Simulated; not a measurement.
# MgHSe+ (triplet): correlated methods under varied settings, part 2 of 2

Gaussian basis; the settings change from run to run. The steps go on from the part before.

### Step 5. CCSDT on UHF/cc-pVDZ

in.yaml

```yaml
crystal:
  periodic: [false, false, false]
  atoms:
    - {symbol: Se, position_ang: [0.000000, 0.000000, 2.187600]}
    - {symbol: Mg, position_ang: [0.000000, 0.000000, -0.246500]}
    - {symbol: H, position_ang: [0.000000, 0.000000, -1.941100]}
basis:
  gaussian: {orbitals: cc-pVDZ}
total_charge: 1
magnetization: {spin_polarized: true, initial_magnetization: 2}
correlation: {method: ccsdt, electrons: outside_noble_gas}
```

Run with:

```bash
> dft run in.yaml --threads 1 --pin off --events-out ev --progress --plain --max-ram 2393MiB
```

Log:

```text
Functional definition: HF
  name "HF"
  cite "Fock, Z. Phys. 61, 126 (1930) doi:10.1007/BF01340294"
  parent pbe
  exchange = exact_x
  correlation = 0
936 factors; integrals over basis functions are off by at most 2.7e-7 eV
mean field evaluation 1: about -70738.7230 eV, gradient 1.4e1 eV
mean field evaluation 2: about -70738.7470 eV, gradient 1.4e1 eV
mean field evaluation 4: about -70741.1384 eV, gradient 2.0e0 eV
mean field evaluation 8: about -70741.3026 eV, gradient 2.9e-1 eV
mean field evaluation 16: about -70741.3210 eV, gradient 2.7e-6 eV
mean field evaluation 32: about -70741.1043 eV, gradient 2.0e0 eV
mean field evaluation 64: about -70741.3210 eV, gradient 8.7e-5 eV
mean field evaluation 96: about -70741.3205 eV, gradient 1.0e-1 eV
mean field evaluation 128: about -70741.3188 eV, gradient 2.6e-1 eV
mean field evaluation 160: about -70735.5318 eV, gradient 1.1e1 eV
mean field evaluation 192: about -70741.3210 eV, gradient 8.0e-3 eV
mean field evaluation 224: about -70741.3209 eV, gradient 4.2e-2 eV
mean field evaluation 256: about -70737.9603 eV, gradient 1.1e-3 eV
mean field evaluation 288: about -70738.8537 eV, gradient 1.9e-2 eV
mean field evaluation 320: about -70737.2102 eV, gradient 9.2e-2 eV
mean field evaluation 352: about -70741.3163 eV, gradient 3.9e-1 eV
mean field evaluation 384: about -70741.3210 eV, gradient 9.4e-4 eV
mean field evaluation 416: about -70738.8520 eV, gradient 1.6e-1 eV
mean field -70742.42093999 eV, -2599.7360186096 hartree, gradient 2.4e-6 eV, S^2 2.010013; 8 other end points of the search recorded, 0 dependent functions left out
determinant -70742.42093999 eV, -2599.7360186096 hartree, with singles and doubles -70745.79632374 eV, -2599.8600616743 hartree
determinant -70741.32102269 eV, -2599.6955973943 hartree, with singles and doubles -70744.82754525 eV, -2599.8244597215 hartree
19 core orbitals not correlated: weight in the atoms' cores, before any rotation towards them, 1.000 or more for the frozen orbitals, at most 0.000 for the correlated occupied ones
reference -70742.42093999 eV, -2599.7360186096 hartree; 5, 3 occupied and 26, 28 virtual orbitals, 936 factors
second order -2.68143390 eV of doubles, -0.00000000 eV of singles
cycle   1  -3.18289730 eV  change   -5.0e-1 eV  update   5.8e-2
cycle   2  -3.41389602 eV  change   -2.3e-1 eV  update   2.4e-2
cycle   3  -3.42968980 eV  change   -1.6e-2 eV  update   8.2e-3
cycle   4  -3.43260005 eV  change   -2.9e-3 eV  update   3.9e-3
cycle   5  -3.43208008 eV  change    5.2e-4 eV  update   1.5e-3
cycle   6  -3.43194866 eV  change    1.3e-4 eV  update   7.7e-4
cycle   7  -3.43221756 eV  change   -2.7e-4 eV  update   4.5e-4
cycle   8  -3.43235692 eV  change   -1.4e-4 eV  update   2.3e-4
cycle   9  -3.43232333 eV  change    3.4e-5 eV  update   1.2e-4
cycle  10  -3.43232286 eV  change    4.6e-7 eV  update   6.4e-5
cycle  11  -3.43233500 eV  change   -1.2e-5 eV  update   3.5e-5
cycle  12  -3.43233122 eV  change    3.8e-6 eV  update   1.4e-5
cycle  13  -3.43232821 eV  change    3.0e-6 eV  update   6.0e-6
cycle  14  -3.43232399 eV  change    4.2e-6 eV  update   2.5e-6
cycle  15  -3.43232274 eV  change    1.2e-6 eV  update   1.1e-6
cycle  16  -3.43232248 eV  change    2.7e-7 eV  update   5.3e-7
Total energy: -70745.85326247 eV, -2599.8621541342 hartree
```

It took 19 s on 1 thread of Arm Neoverse N1, shared host.

From the report: ⟨S²⟩ of the determinant 2.010 (pure triplet: 2.00); correlation -3.4323 eV; T1 0.013; largest double amplitude 0.06.

### Step 6. CCSDT/def2-SVP

in.yaml, as its differences from that of step 5:

```diff
@@ -7,5 +7,6 @@
 basis:
-  gaussian: {orbitals: cc-pVDZ}
+  gaussian: {orbitals: def2-SVP}
 total_charge: 1
-magnetization: {spin_polarized: true, initial_magnetization: 2}
+magnetization: {spin_polarized: false, initial_magnetization: 2}
+hamiltonian: {xc: {name: PBE}}
 correlation: {method: ccsdt, electrons: outside_noble_gas}
```

Launched as before.

Log:

```text
Functional definition: PBE
  name "PBE"
  cite "Perdew, Burke & Ernzerhof, Phys. Rev. Lett. 77, 3865 (1996) doi:10.1103/PhysRevLett.77.3865"
  parent pbe
  parameter kappa = 0.804
  parameter beta = 0.06672455060314922
  exchange = pbe_x(kappa = kappa, mu = beta*pi^2/3)
  correlation = pbe_c(beta = beta)
823 factors; integrals over basis functions are off by at most 1.5e-7 eV
mean field evaluation 1: about -70771.7931 eV, gradient 3.0e1 eV
mean field evaluation 2: about -70771.7923 eV, gradient 3.0e1 eV
mean field evaluation 4: about -70775.2613 eV, gradient 2.2e1 eV
mean field evaluation 8: about -70777.0545 eV, gradient 1.1e1 eV
mean field evaluation 16: about -70777.8262 eV, gradient 4.8e0 eV
mean field evaluation 32: about -70777.4358 eV, gradient 2.0e-1 eV
mean field evaluation 64: about -70776.4513 eV, gradient 9.7e-7 eV
mean field evaluation 96: about -70777.9179 eV, gradient 1.8e0 eV
mean field evaluation 128: about -70776.3070 eV, gradient 4.6e0 eV
mean field evaluation 160: about -70776.9450 eV, gradient 4.0e0 eV
mean field -70777.99063271 eV, -2601.0431807069 hartree, gradient 2.5e-6 eV, S^2 2.000000; 15 other end points of the search recorded, 0 dependent functions left out
mean field evaluation 192: about -70729.4700 eV, gradient 1.5e1 eV
mean field evaluation 224: about -70733.0501 eV, gradient 2.2e0 eV
mean field evaluation 256: about -70733.1623 eV, gradient 3.9e-1 eV
19 core orbitals not correlated: weight in the atoms' cores, before any rotation towards them, 1.000 or more for the frozen orbitals, at most 0.000 for the correlated occupied ones
reference -70731.79893981 eV, -2599.3456673028 hartree; 5, 3 occupied and 31, 33 virtual orbitals, 823 factors
second order -3.19481216 eV of doubles, -0.56368084 eV of singles
cycle   1  -4.00186075 eV  change   -6.4e-1 eV  update   8.5e-2
cycle   2  -4.27348283 eV  change   -2.7e-1 eV  update   6.0e-2
cycle   3  -4.49222612 eV  change   -2.2e-1 eV  update   4.0e-2
cycle   4  -4.57428268 eV  change   -8.2e-2 eV  update   2.5e-2
cycle   5  -4.52711486 eV  change    4.7e-2 eV  update   1.7e-2
cycle   6  -4.56757834 eV  change   -4.0e-2 eV  update   1.3e-2
cycle   7  -4.55107378 eV  change    1.7e-2 eV  update   8.5e-3
cycle   8  -4.56917550 eV  change   -1.8e-2 eV  update   7.0e-3
cycle   9  -4.57839562 eV  change   -9.2e-3 eV  update   3.7e-3
cycle  10  -4.58077280 eV  change   -2.4e-3 eV  update   2.2e-3
cycle  11  -4.57867899 eV  change    2.1e-3 eV  update   1.3e-3
cycle  12  -4.58028035 eV  change   -1.6e-3 eV  update   6.1e-4
cycle  13  -4.57953513 eV  change    7.5e-4 eV  update   3.1e-4
cycle  14  -4.57924525 eV  change    2.9e-4 eV  update   1.4e-4
cycle  15  -4.57940974 eV  change   -1.6e-4 eV  update   7.1e-5
cycle  16  -4.57940812 eV  change    1.6e-6 eV  update   4.1e-5
cycle  17  -4.57943789 eV  change   -3.0e-5 eV  update   2.0e-5
cycle  18  -4.57942223 eV  change    1.6e-5 eV  update   1.0e-5
cycle  19  -4.57942231 eV  change   -8.5e-8 eV  update   4.3e-6
cycle  20  -4.57942571 eV  change   -3.4e-6 eV  update   2.3e-6
cycle  21  -4.57942594 eV  change   -2.3e-7 eV  update   1.4e-6
cycle  22  -4.57942524 eV  change    7.0e-7 eV  update   6.2e-7
cycle  23  -4.57942510 eV  change    1.4e-7 eV  update   3.0e-7
cycle  24  -4.57942509 eV  change    8.9e-9 eV  update   1.9e-7
WARN: these amplitudes may be one of several solutions (largest doubles amplitude 0.08, level shift 2.38 eV)
Total energy: -70736.37836491 eV, -2599.5139580710 hartree
```

It took 54 s on 1 thread of Arm Neoverse N1, shared host.

From the report: correlation -4.5794 eV; T1 0.143; largest double amplitude 0.08. The orbitals are Kohn-Sham ones, so correlation energy and T1 don't compare with those on Hartree-Fock orbitals. The report flags that the cluster equations may have other roots.

### Step 7. All runs side by side

Where basis and cores are those of an earlier UCCSDT(Q)/cc-pVDZ run (-70745.8561 eV), and the records show the same count of frozen orbitals and kind of state, the miss against it is given; a blank cell means that this couldn't be shown. † marks a result that the program doubts.

```tsv
level	correlated	functions	energy (eV)	from UCCSDT(Q) (meV)	time
CCSD on ROHF/cc-pVDZ	valence	50	-70746.2740		41 s
CCSD(T) on ROHF/cc-pVDZ	outside noble gas	50	-70745.8338	22.3	3.8 s
CCSDT on ROHF/6-31G* (beside a point charge)	outside noble gas	56	-70736.0501		36 s
CCSDT on UHF/cc-pVDZ	outside noble gas	50	-70745.8533	2.9	19 s
CCSDT/def2-SVP (on PBE orbitals) †	outside noble gas	55	-70736.3784		54 s
```

### Step 8. Summary of results

This closing draws on all 2 parts.

```
quantity                                     value
    runs                                         5
quickest            CCSD(T) on ROHF/cc-pVDZ, 3.8 s
 slowest  CCSDT/def2-SVP (on PBE orbitals) †, 54 s
```

What this shows: Total energies in different bases, with other cores or another treatment of relativity can't be set against each other. «valence» and «outside noble gas» are the program's key words; the logs give how many orbitals each freezes, and for Ga to Kr the 3d shell needn't follow the word's plain sense. CCSDT/def2-SVP (on PBE orbitals) † took 14 times as long as CCSD(T) on ROHF/cc-pVDZ; the jobs differ in more than the method. Among the correlated runs with a miss given, it spans +3 to +22 meV.
